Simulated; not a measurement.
**BrCdH₃OSi: single points with varied inputs**

How do the results and run time of BrCdH₃OSi respond when the settings are drawn wide?

Program: an electronic-structure code, Gaussian basis. Level of theory: the settings change from run to run. These are calculated values, not measurements.

1 further run of the same task is left out (for a known fault of the program).

## 1. The geometry

The geometry comes from an earlier relaxation with PBE0-D4 in a triple-zeta def2 set; it is a stationary point, not always the lowest conformer. Cd takes a core potential in def2 sets; no spin-orbit term is included.

SMILES `[SiH3][O][Cd][Br]`, 7 atoms, charge 0, spin multiplicity 1.

Atoms are counted from 1 here; the program's logs count them from 0.

Bond lengths: Si1–O2 1.626 Å, Si1–H5 1.487 Å, Si1–H6 1.493 Å, Si1–H7 1.493 Å, O2–Cd3 1.957 Å, Cd3–Br4 2.387 Å. Angles: O2–Si1–H5 109.0°, O2–Si1–H6 111.9°, O2–Si1–H7 111.9°, H5–Si1–H6 108.5°, H5–Si1–H7 108.5°, H6–Si1–H7 107.0°, Si1–O2–Cd3 135.7°, O2–Cd3–Br4 177.1°.

Coordinates:

```xyz
7
charge 0, multiplicity 1
Si   -0.4664    1.0022    0.6476
O    -0.1853   -0.5918    0.4917
Cd    0.6631   -1.7407   -0.8460
Br    1.6731   -3.2378   -2.4071
H    -1.1784    1.2456    1.9304
H     0.8008    1.7924    0.6517
H    -1.3068    1.5301   -0.4683
```

## 2. revPBE0/def2-TZVPP

This run has atoms shaken by 0.08 Å, the search for lower states set to full.

File in.yaml:

```yaml
crystal:
  periodic: [false, false, false]
  atoms:
    - {symbol: Si, position_ang: [-0.471580, 0.919328, 0.408621]}
    - {symbol: O, position_ang: [-0.128573, -0.463504, 0.515346]}
    - {symbol: Cd, position_ang: [0.625416, -1.745483, -0.765449]}
    - {symbol: Br, position_ang: [1.671753, -3.324603, -2.363125]}
    - {symbol: H, position_ang: [-1.327005, 1.142697, 1.901735]}
    - {symbol: H, position_ang: [0.741327, 1.756874, 0.685514]}
    - {symbol: H, position_ang: [-1.348304, 1.402985, -0.412138]}
basis:
  gaussian: {orbitals: def2-TZVPP}
hamiltonian: {xc: {name: revPBE0}}
scf: {lower_state_search: full}
```

On the command line:

```
> dft run in.yaml --threads 4 --pin off --events-out ev --progress --plain --max-ram 10444MiB
```

What it wrote:

```text
Functional definition: revPBE0
  name "revPBE0"
  cite "Zhang & Yang, Phys. Rev. Lett. 80, 890 (1998) doi:10.1103/PhysRevLett.80.890"
  cite "Adamo & Barone, J. Chem. Phys. 110, 6158 (1999) doi:10.1063/1.478522"
  cite "Perdew, Burke & Ernzerhof, Phys. Rev. Lett. 77, 3865 (1996) doi:10.1103/PhysRevLett.77.3865"
  parameter a = 0.25
  parameter kappa = 1.245
  parameter beta = 0.06672455060314922
  exchange = (1 - a)*pbe_x(kappa = kappa, mu = beta*pi^2/3) + a*exact_x
  correlation = pbe_c(beta = beta)
1441 factors; their error is unknown
mean field evaluation 1: about -84572.0597 eV, gradient 6.5e1 eV
mean field evaluation 2: about -84524.6787 eV, gradient 1.6e2 eV
mean field evaluation 4: about -84579.2319 eV, gradient 1.4e1 eV
mean field evaluation 8: about -84579.6107 eV, gradient 1.7e-1 eV
mean field evaluation 16: about -84580.1418 eV, gradient 1.5e-4 eV
mean field evaluation 32: about -84580.1416 eV, gradient 5.2e-1 eV
mean field -84580.14181040 eV, -3108.2628810530 hartree, gradient 4.1e-5 eV, S^2 0.000000; 2 other end points of the search recorded, 0 dependent functions left out
reference -84580.14185356 eV, -3108.2628826391 hartree; 40, 40 occupied and 179, 179 virtual orbitals, 1441 factors
Total energy: -84580.14185356 eV, -3108.2628826391 hartree
```

Wall time 7 s (4 threads of Arm Neoverse V1, shared host); peak memory 0.72 GiB.

## 3. BHLYP/def2-SVP

This run has a point charge of 1.00 e beside it, D4 dispersion.

File in.yaml:

```yaml
crystal:
  periodic: [false, false, false]
  atoms:
    - {symbol: Si, position_ang: [-0.466440, 1.002154, 0.647581]}
    - {symbol: O, position_ang: [-0.185288, -0.591837, 0.491744]}
    - {symbol: Cd, position_ang: [0.663127, -1.740667, -0.846046]}
    - {symbol: Br, position_ang: [1.673074, -3.237802, -2.407128]}
    - {symbol: H, position_ang: [-1.178430, 1.245616, 1.930444]}
    - {symbol: H, position_ang: [0.800755, 1.792414, 0.651709]}
    - {symbol: H, position_ang: [-1.306787, 1.530123, -0.468304]}
basis:
  gaussian: {orbitals: def2-SVP, point_charges: [{charge: 1.00, position_ang: [5.313, 0.427, 0.699]}]}
hamiltonian: {xc: {name: BHLYP}, dispersion: d4}
output: {forces: true}
```

Launched as before.

What it wrote (excerpt; [...] marks lines left out):

```text
Functional definition: BHLYP
  name "BHLYP"
  cite "Becke, J. Chem. Phys. 98, 1372 (1993) doi:10.1063/1.464304"
  cite "Becke, Phys. Rev. A 38, 3098 (1988) doi:10.1103/PhysRevA.38.3098"
  cite "Lee, Yang & Parr, Phys. Rev. B 37, 785 (1988) doi:10.1103/PhysRevB.37.785"
[...]
1076 factors; integrals over basis functions are off by at most 1.2e-3 eV
[...]
mean field -84569.98508543 eV, -3107.8896282950 hartree, gradient 8.0e-5 eV, S^2 0.000000; 0 other end points of the search recorded, 0 dependent functions left out
[...]
reference -84569.98527883 eV, -3107.8896354021 hartree; 40, 40 occupied and 70, 70 virtual orbitals, 1076 factors
Total energy: -84570.22263116 eV, -3107.8983579393 hartree
Atom 0 at    -0.466440     1.002154     0.647581 Å, force    -0.693356     0.327753     0.204496 eV/Å
Atom 1 at    -0.185288    -0.591837     0.491744 Å, force     0.430380    -0.186988    -0.133871 eV/Å
Atom 2 at     0.663127    -1.740667    -0.846046 Å, force    -0.410140    -0.159835     0.000541 eV/Å
Atom 3 at     1.673074    -3.237802    -2.407128 Å, force     0.183870    -0.007851    -0.045407 eV/Å
Atom 4 at    -1.178430     1.245616     1.930444 Å, force     0.157009     0.058509    -0.116266 eV/Å
Atom 5 at     0.800755     1.792414     0.651709 Å, force     0.124834    -0.040959    -0.014110 eV/Å
Atom 6 at    -1.306787     1.530123    -0.468304 Å, force     0.181119    -0.025080     0.083132 eV/Å
Dipole moment:    -0.155304    -0.088273    -0.117342 e Å
```

It took 2.1 s on 4 threads of Arm Neoverse V1, shared host.

Largest force 0.794 eV/Å, dipole 1.03 D.

## 4. B97/def2-mTZVPP

Set apart from the defaults: unrestricted orbitals, atoms shaken by 0.15 Å, density fitting with def2-universal-jkfit.

File in.yaml:

```yaml
crystal:
  periodic: [false, false, false]
  atoms:
    - {symbol: Si, position_ang: [-0.372047, 1.185661, 0.636559]}
    - {symbol: O, position_ang: [-0.192167, -0.461340, 0.397753]}
    - {symbol: Cd, position_ang: [0.709320, -1.600048, -0.688831]}
    - {symbol: Br, position_ang: [1.531766, -3.185380, -2.662154]}
    - {symbol: H, position_ang: [-1.090408, 1.180827, 2.190028]}
    - {symbol: H, position_ang: [1.007609, 1.689712, 0.582075]}
    - {symbol: H, position_ang: [-1.244203, 1.494359, -0.648885]}
basis:
  gaussian: {orbitals: def2-mTZVPP, fitting: {mean_field: def2-universal-jkfit}}
magnetization: {spin_polarized: true, initial_magnetization: 0}
hamiltonian: {xc: {name: B97}}
```

Launched as before.

What it wrote (excerpt; [...] marks lines left out):

```text
Functional definition: B97
  name "B97"
  cite "Becke, J. Chem. Phys. 107, 8554 (1997) doi:10.1063/1.475007"
[...]
      + integral(e_c_pw_opposite_spin*poly(b97_u_opposite, cos0, cos1, cos2))
780 factors; integrals over basis functions are off by at most 8.7e-1 eV
[...]
mean field -84582.31147242 eV, -3108.3426146617 hartree, gradient 5.3e-5 eV, S^2 0.000000; 0 other end points of the search recorded, 0 dependent functions left out
reference -84582.31150205 eV, -3108.3426157505 hartree; 40, 40 occupied and 95, 95 virtual orbitals, 780 factors
Total energy: -84582.31150205 eV, -3108.3426157505 hartree
```

Run time: 7 s. Hardware: 4 threads of Arm Neoverse V1, shared host; peak memory 0.53 GiB.

⟨S²⟩ 0.000.

## 5. B3LYP/STO-3G

Set apart from the defaults: multiplicity 3, a grid of angular degree 23, the search for lower states set to light.

File in.yaml:

```yaml
crystal:
  periodic: [false, false, false]
  atoms:
    - {symbol: Si, position_ang: [-0.466440, 1.002154, 0.647581]}
    - {symbol: O, position_ang: [-0.185288, -0.591837, 0.491744]}
    - {symbol: Cd, position_ang: [0.663127, -1.740667, -0.846046]}
    - {symbol: Br, position_ang: [1.673074, -3.237802, -2.407128]}
    - {symbol: H, position_ang: [-1.178430, 1.245616, 1.930444]}
    - {symbol: H, position_ang: [0.800755, 1.792414, 0.651709]}
    - {symbol: H, position_ang: [-1.306787, 1.530123, -0.468304]}
basis:
  gaussian: {orbitals: STO-3G, final_grid: {core_spheres: 8, valence_spheres: 7, degree: 23}}
magnetization: {spin_polarized: true, initial_magnetization: 2}
hamiltonian: {xc: {name: B3LYP}}
scf: {lower_state_search: light}
output: {forces: true}
```

Launched as before.

What it wrote (excerpt; [...] marks lines left out):

```text
Functional definition: B3LYP
  name "B3LYP"
  cite "Stephens, Devlin, Chabalowski & Frisch, J. Phys. Chem. 98, 11623 (1994) doi:10.1021/j100096a001"
  cite "Becke, Phys. Rev. A 38, 3098 (1988) doi:10.1103/PhysRevA.38.3098"
  cite "Lee, Yang & Parr, Phys. Rev. B 37, 785 (1988) doi:10.1103/PhysRevB.37.785"
  cite "Vosko, Wilk & Nusair, Can. J. Phys. 58, 1200 (1980) doi:10.1139/p80-159"
[...]
745 factors; integrals over basis functions are off by at most 4.1e-4 eV
[...]
mean field -226441.92605559 eV, -8321.5872946927 hartree, gradient 8.0e-6 eV, S^2 2.005268; 5 other end points of the search recorded, 0 dependent functions left out
[...]
reference -226441.92627238 eV, -8321.5873026597 hartree; 55, 53 occupied and 7, 9 virtual orbitals, 745 factors
Total energy: -226441.92627238 eV, -8321.5873026597 hartree
Atom 0 at    -0.466440     1.002154     0.647581 Å, force    -0.889325     4.595241     0.596620 eV/Å
Atom 1 at    -0.185288    -0.591837     0.491744 Å, force     0.625254    -3.616474    -0.324570 eV/Å
Atom 2 at     0.663127    -1.740667    -0.846046 Å, force    -0.249927     0.532999     0.344898 eV/Å
Atom 3 at     1.673074    -3.237802    -2.407128 Å, force     0.390479    -0.656291    -0.583805 eV/Å
Atom 4 at    -1.178430     1.245616     1.930444 Å, force     0.387176     0.046464    -0.739778 eV/Å
Atom 5 at     0.800755     1.792414     0.651709 Å, force    -0.764815    -0.530616     0.016698 eV/Å
Atom 6 at    -1.306787     1.530123    -0.468304 Å, force     0.501158    -0.371323     0.689936 eV/Å
Dipole moment:    -0.246115     0.435254     0.364601 e Å
```

Run time: 3.4 s. Hardware: 4 threads of Arm Neoverse V1, shared host.

Largest force 4.718 eV/Å, dipole 2.97 D, ⟨S²⟩ 2.005.

## 6. wB97M-V/def2-TZVPD

Set apart from the defaults: multiplicity 3.

in.yaml: that of step 5 with these lines changed.

```diff
@@ -11,6 +11,5 @@
 basis:
-  gaussian: {orbitals: STO-3G, final_grid: {core_spheres: 8, valence_spheres: 7, degree: 23}}
+  gaussian: {orbitals: def2-TZVPD}
 magnetization: {spin_polarized: true, initial_magnetization: 2}
-hamiltonian: {xc: {name: B3LYP}}
-scf: {lower_state_search: light}
+hamiltonian: {xc: {name: wB97M-V}}
 output: {forces: true}
```

Same command.

What it wrote (excerpt; [...] marks lines left out):

```text
Functional definition: wB97M-V
  name "wB97M-V"
  cite "Mardirossian & Head-Gordon, J. Chem. Phys. 144, 214110 (2016) doi:10.1063/1.4952647"
  cite "Becke, J. Chem. Phys. 107, 8554 (1997) doi:10.1063/1.475007"
  cite "Vydrov & Van Voorhis, J. Chem. Phys. 133, 244103 (2010) doi:10.1063/1.3521275"
  # Of w^i u^j: cxij and so on, Table III.
[...]
  gx(w, u) = 1 - cx + cx01*u + cx10*w
  gss(w, u) = css00 + css04*u^4 + css10*w + css20*w^2 + css43*w^4*u^3
  gos(w, u) = cos00 + cos10*w + (cos20 + cos21*u)*w^2 + (cos60 + cos61*u)*w^6
[...]
      + integral(e_c_pw_mod_opposite_spin*gos(b97_w_opposite, b97_u_opposite)) + vv10(b, c)
1439 factors; their error is unknown
376 factors; integrals over basis functions are off by at most 4.1e-5 eV
[...]
mean field -84576.77368260 eV, -3108.1391046394 hartree, gradient 2.4e-6 eV, S^2 2.010432; 12 other end points of the search recorded, 0 dependent functions left out
[...]
reference -84576.77375102 eV, -3108.1391071537 hartree; 41, 39 occupied and 166, 168 virtual orbitals, 1439 factors
Total energy: -84576.77375102 eV, -3108.1391071537 hartree
Atom 0 at    -0.466440     1.002154     0.647581 Å, force    -0.815578     2.340457     0.975483 eV/Å
Atom 1 at    -0.185288    -0.591837     0.491744 Å, force    -1.573687     0.954466     2.768313 eV/Å
Atom 2 at     0.663127    -1.740667    -0.846046 Å, force     1.373637    -1.435450    -2.267423 eV/Å
Atom 3 at     1.673074    -3.237802    -2.407128 Å, force     0.673742    -1.157952    -1.003472 eV/Å
Atom 4 at    -1.178430     1.245616     1.930444 Å, force     0.144961    -0.034129    -0.262722 eV/Å
Atom 5 at     0.800755     1.792414     0.651709 Å, force     0.024321    -0.343903    -0.144687 eV/Å
Atom 6 at    -1.306787     1.530123    -0.468304 Å, force     0.172604    -0.323489    -0.065491 eV/Å
Dipole moment:    -0.519687     0.932473     0.766283 e Å
```

It took 4 min on 4 threads of Arm Neoverse V1, shared host; peak memory 1.8 GiB.

Largest force 3.324 eV/Å, dipole 6.31 D, ⟨S²⟩ 2.010.

## 7. RPA/x2c-TZVPPall

Set apart from the defaults: atoms shaken by 0.08 Å.

File in.yaml:

```yaml
crystal:
  periodic: [false, false, false]
  atoms:
    - {symbol: Si, position_ang: [-0.447752, 1.099345, 0.550210]}
    - {symbol: O, position_ang: [-0.174238, -0.370462, 0.405900]}
    - {symbol: Cd, position_ang: [0.560531, -1.748274, -0.812215]}
    - {symbol: Br, position_ang: [1.658729, -3.182203, -2.430391]}
    - {symbol: H, position_ang: [-1.271212, 1.051627, 2.054715]}
    - {symbol: H, position_ang: [0.757898, 1.768709, 0.631228]}
    - {symbol: H, position_ang: [-1.293002, 1.563462, -0.518669]}
basis:
  gaussian: {orbitals: x2c-TZVPPall}
hamiltonian: {xc: {name: HF}}
correlation: {method: rpa}
```

Same command.

What it wrote:

```text
Functional definition: HF
  name "HF"
  cite "Fock, Z. Phys. 61, 126 (1930) doi:10.1007/BF01340294"
  parent pbe
  exchange = exact_x
  correlation = 0
1550 factors; integrals over basis functions are off by at most 1.3e-3 eV
mean field evaluation 1: about -232984.5373 eV, gradient 4.5e1 eV
mean field evaluation 2: about -232984.6917 eV, gradient 4.5e1 eV
mean field evaluation 4: about -232988.6430 eV, gradient 3.4e0 eV
mean field evaluation 8: about -232988.6885 eV, gradient 3.1e-1 eV
mean field evaluation 16: about -232988.6889 eV, gradient 1.3e-6 eV
mean field -232988.68891920 eV, -8562.1763923753 hartree, gradient 1.3e-6 eV, S^2 0.000000; 0 other end points of the search recorded, 0 dependent functions left out
29 core orbitals not correlated, not the lowest: weight in the atoms' cores, before any rotation towards them, 1.000 or more for the frozen orbitals, at most 0.000 for the correlated occupied ones
reference -232988.68891920 eV, -8562.1763923753 hartree; 25, 25 occupied and 188, 188 virtual orbitals, 1550 factors
Total energy: -233029.10457175 eV, -8563.6616402115 hartree
Relativity: scalar
```

It took 8.5 s on 4 threads of Arm Neoverse V1, shared host; peak memory 0.7 GiB.

## 8. LC-wPBE/def2-TZVP

This run has a grid of angular degree 23, high accuracy, the search for lower states set to light.

File in.yaml:

```yaml
crystal:
  periodic: [false, false, false]
  atoms:
    - {symbol: Si, position_ang: [-0.466440, 1.002154, 0.647581]}
    - {symbol: O, position_ang: [-0.185288, -0.591837, 0.491744]}
    - {symbol: Cd, position_ang: [0.663127, -1.740667, -0.846046]}
    - {symbol: Br, position_ang: [1.673074, -3.237802, -2.407128]}
    - {symbol: H, position_ang: [-1.178430, 1.245616, 1.930444]}
    - {symbol: H, position_ang: [0.800755, 1.792414, 0.651709]}
    - {symbol: H, position_ang: [-1.306787, 1.530123, -0.468304]}
basis:
  gaussian: {orbitals: def2-TZVP, final_grid: {core_spheres: 8, valence_spheres: 7, degree: 23}}
hamiltonian: {xc: {name: LC-wPBE}}
accuracy: high
scf: {lower_state_search: light}
output: {forces: true}
```

Same command.

What it wrote (excerpt; [...] marks lines left out):

```text
Functional definition: LC-wPBE
  name "LC-wPBE"
  cite "Vydrov & Scuseria, J. Chem. Phys. 125, 234109 (2006) doi:10.1063/1.2409292"
  cite "Heyd & Scuseria, J. Chem. Phys. 120, 7274 (2004) doi:10.1063/1.1668634"
  cite "Ernzerhof & Perdew, J. Chem. Phys. 109, 3313 (1998) doi:10.1063/1.476928"
  cite "Perdew, Burke & Ernzerhof, Phys. Rev. Lett. 77, 3865 (1996) doi:10.1103/PhysRevLett.77.3865"
  parent pbe
[...]
2955 factors; integrals over basis functions are off by at most 3.2e-8 eV
685 factors; integrals over basis functions are off by at most 9.2e-9 eV
[...]
mean field -84576.06191386 eV, -3108.1129476206 hartree, gradient 5.3e-8 eV, S^2 0.000000; 0 other end points of the search recorded, 0 dependent functions left out
[...]
reference -84576.06191386 eV, -3108.1129476206 hartree; 40, 40 occupied and 134, 134 virtual orbitals, 2955 factors
Total energy: -84576.06191386 eV, -3108.1129476206 hartree
Atom 0 at    -0.466440     1.002154     0.647581 Å, force    -0.036683    -0.038065     0.081057 eV/Å
Atom 1 at    -0.185288    -0.591837     0.491744 Å, force     0.105643     0.025188    -0.206622 eV/Å
Atom 2 at     0.663127    -1.740667    -0.846046 Å, force     0.011021    -0.076538    -0.002024 eV/Å
Atom 3 at     1.673074    -3.237802    -2.407128 Å, force    -0.105106     0.163926     0.160280 eV/Å
Atom 4 at    -1.178430     1.245616     1.930444 Å, force     0.039917     0.008322    -0.077308 eV/Å
Atom 5 at     0.800755     1.792414     0.651709 Å, force    -0.061819    -0.048548    -0.006393 eV/Å
Atom 6 at    -1.306787     1.530123    -0.468304 Å, force     0.047028    -0.034286     0.051010 eV/Å
Dipole moment:     0.018970    -0.017546    -0.032185 e Å
```

Run time: 6.5 s. Hardware: 4 threads of Arm Neoverse V1, shared host; peak memory 0.77 GiB.

Largest force 0.252 eV/Å, dipole 0.20 D.

## 9. RPBE/def2-TZVPP

Options: charge +1, multiplicity 2, restricted open-shell orbitals.

in.yaml: that of step 8 with these lines changed.

```diff
@@ -11,6 +11,5 @@
 basis:
-  gaussian: {orbitals: def2-TZVP, final_grid: {core_spheres: 8, valence_spheres: 7, degree: 23}}
-hamiltonian: {xc: {name: LC-wPBE}}
-accuracy: high
-scf: {lower_state_search: light}
-output: {forces: true}
+  gaussian: {orbitals: def2-TZVPP}
+total_charge: 1
+magnetization: {spin_polarized: false, initial_magnetization: 1}
+hamiltonian: {xc: {name: RPBE}}
```

The command is unchanged.

What it wrote (excerpt; [...] marks lines left out):

```text
Functional definition: RPBE
  name "RPBE"
  cite "Hammer, Hansen & Nørskov, Phys. Rev. B 59, 7413 (1999) doi:10.1103/PhysRevB.59.7413"
  cite "Perdew, Burke & Ernzerhof, Phys. Rev. Lett. 77, 3865 (1996) doi:10.1103/PhysRevLett.77.3865"
[...]
1374 factors; their error is unknown
[...]
mean field -84575.75258142 eV, -3108.1015798630 hartree, gradient 1.4e-6 eV, S^2 0.750000; 10 other end points of the search recorded, 0 dependent functions left out
reference -84575.75263091 eV, -3108.1015816819 hartree; 40, 39 occupied and 179, 180 virtual orbitals, 1374 factors
Total energy: -84575.75263091 eV, -3108.1015816819 hartree
```

It took 32 s on 4 threads of Arm Neoverse V1, shared host; peak memory 0.66 GiB.

## 10. The runs in one table

```tsv
level	charge	multiplicity	geometry	functions	energy (eV)	time
revPBE0/def2-TZVPP	0	1	shaken	219	-84580.142	7 s
BHLYP/def2-SVP	0	1	relaxed, point charge	110	-84570.223	2.1 s
B97/def2-mTZVPP	0	1	shaken	135	-84582.312	7 s
B3LYP/STO-3G	0	3	relaxed	62	-226441.926	3.4 s
wB97M-V/def2-TZVPD	0	3	relaxed	207	-84576.774	4 min
RPA/x2c-TZVPPall	0	1	shaken	242	-233029.105	8.5 s
LC-wPBE/def2-TZVP	0	1	relaxed	174	-84576.062	6.5 s
RPBE/def2-TZVPP	1	2	relaxed	219	-84575.753	32 s
```

## 11. Outcome

| quantity | value |
| --- | --- |
| runs | 8 |
| quickest | BHLYP/def2-SVP, 2.1 s |
| slowest | wB97M-V/def2-TZVPD, 4 min |

The runs differ in state or geometry as well as level, so their energies can't be set against each other. Run time spans a factor of 115, from BHLYP/def2-SVP to wB97M-V/def2-TZVPD. The jobs differ in tasks and options as well as level. At the PBE0-D4/def2-TZVP geometry and in the same state, runs without warnings or point charges leave forces up to 0.25 eV/Å (LC-wPBE/def2-TZVP).
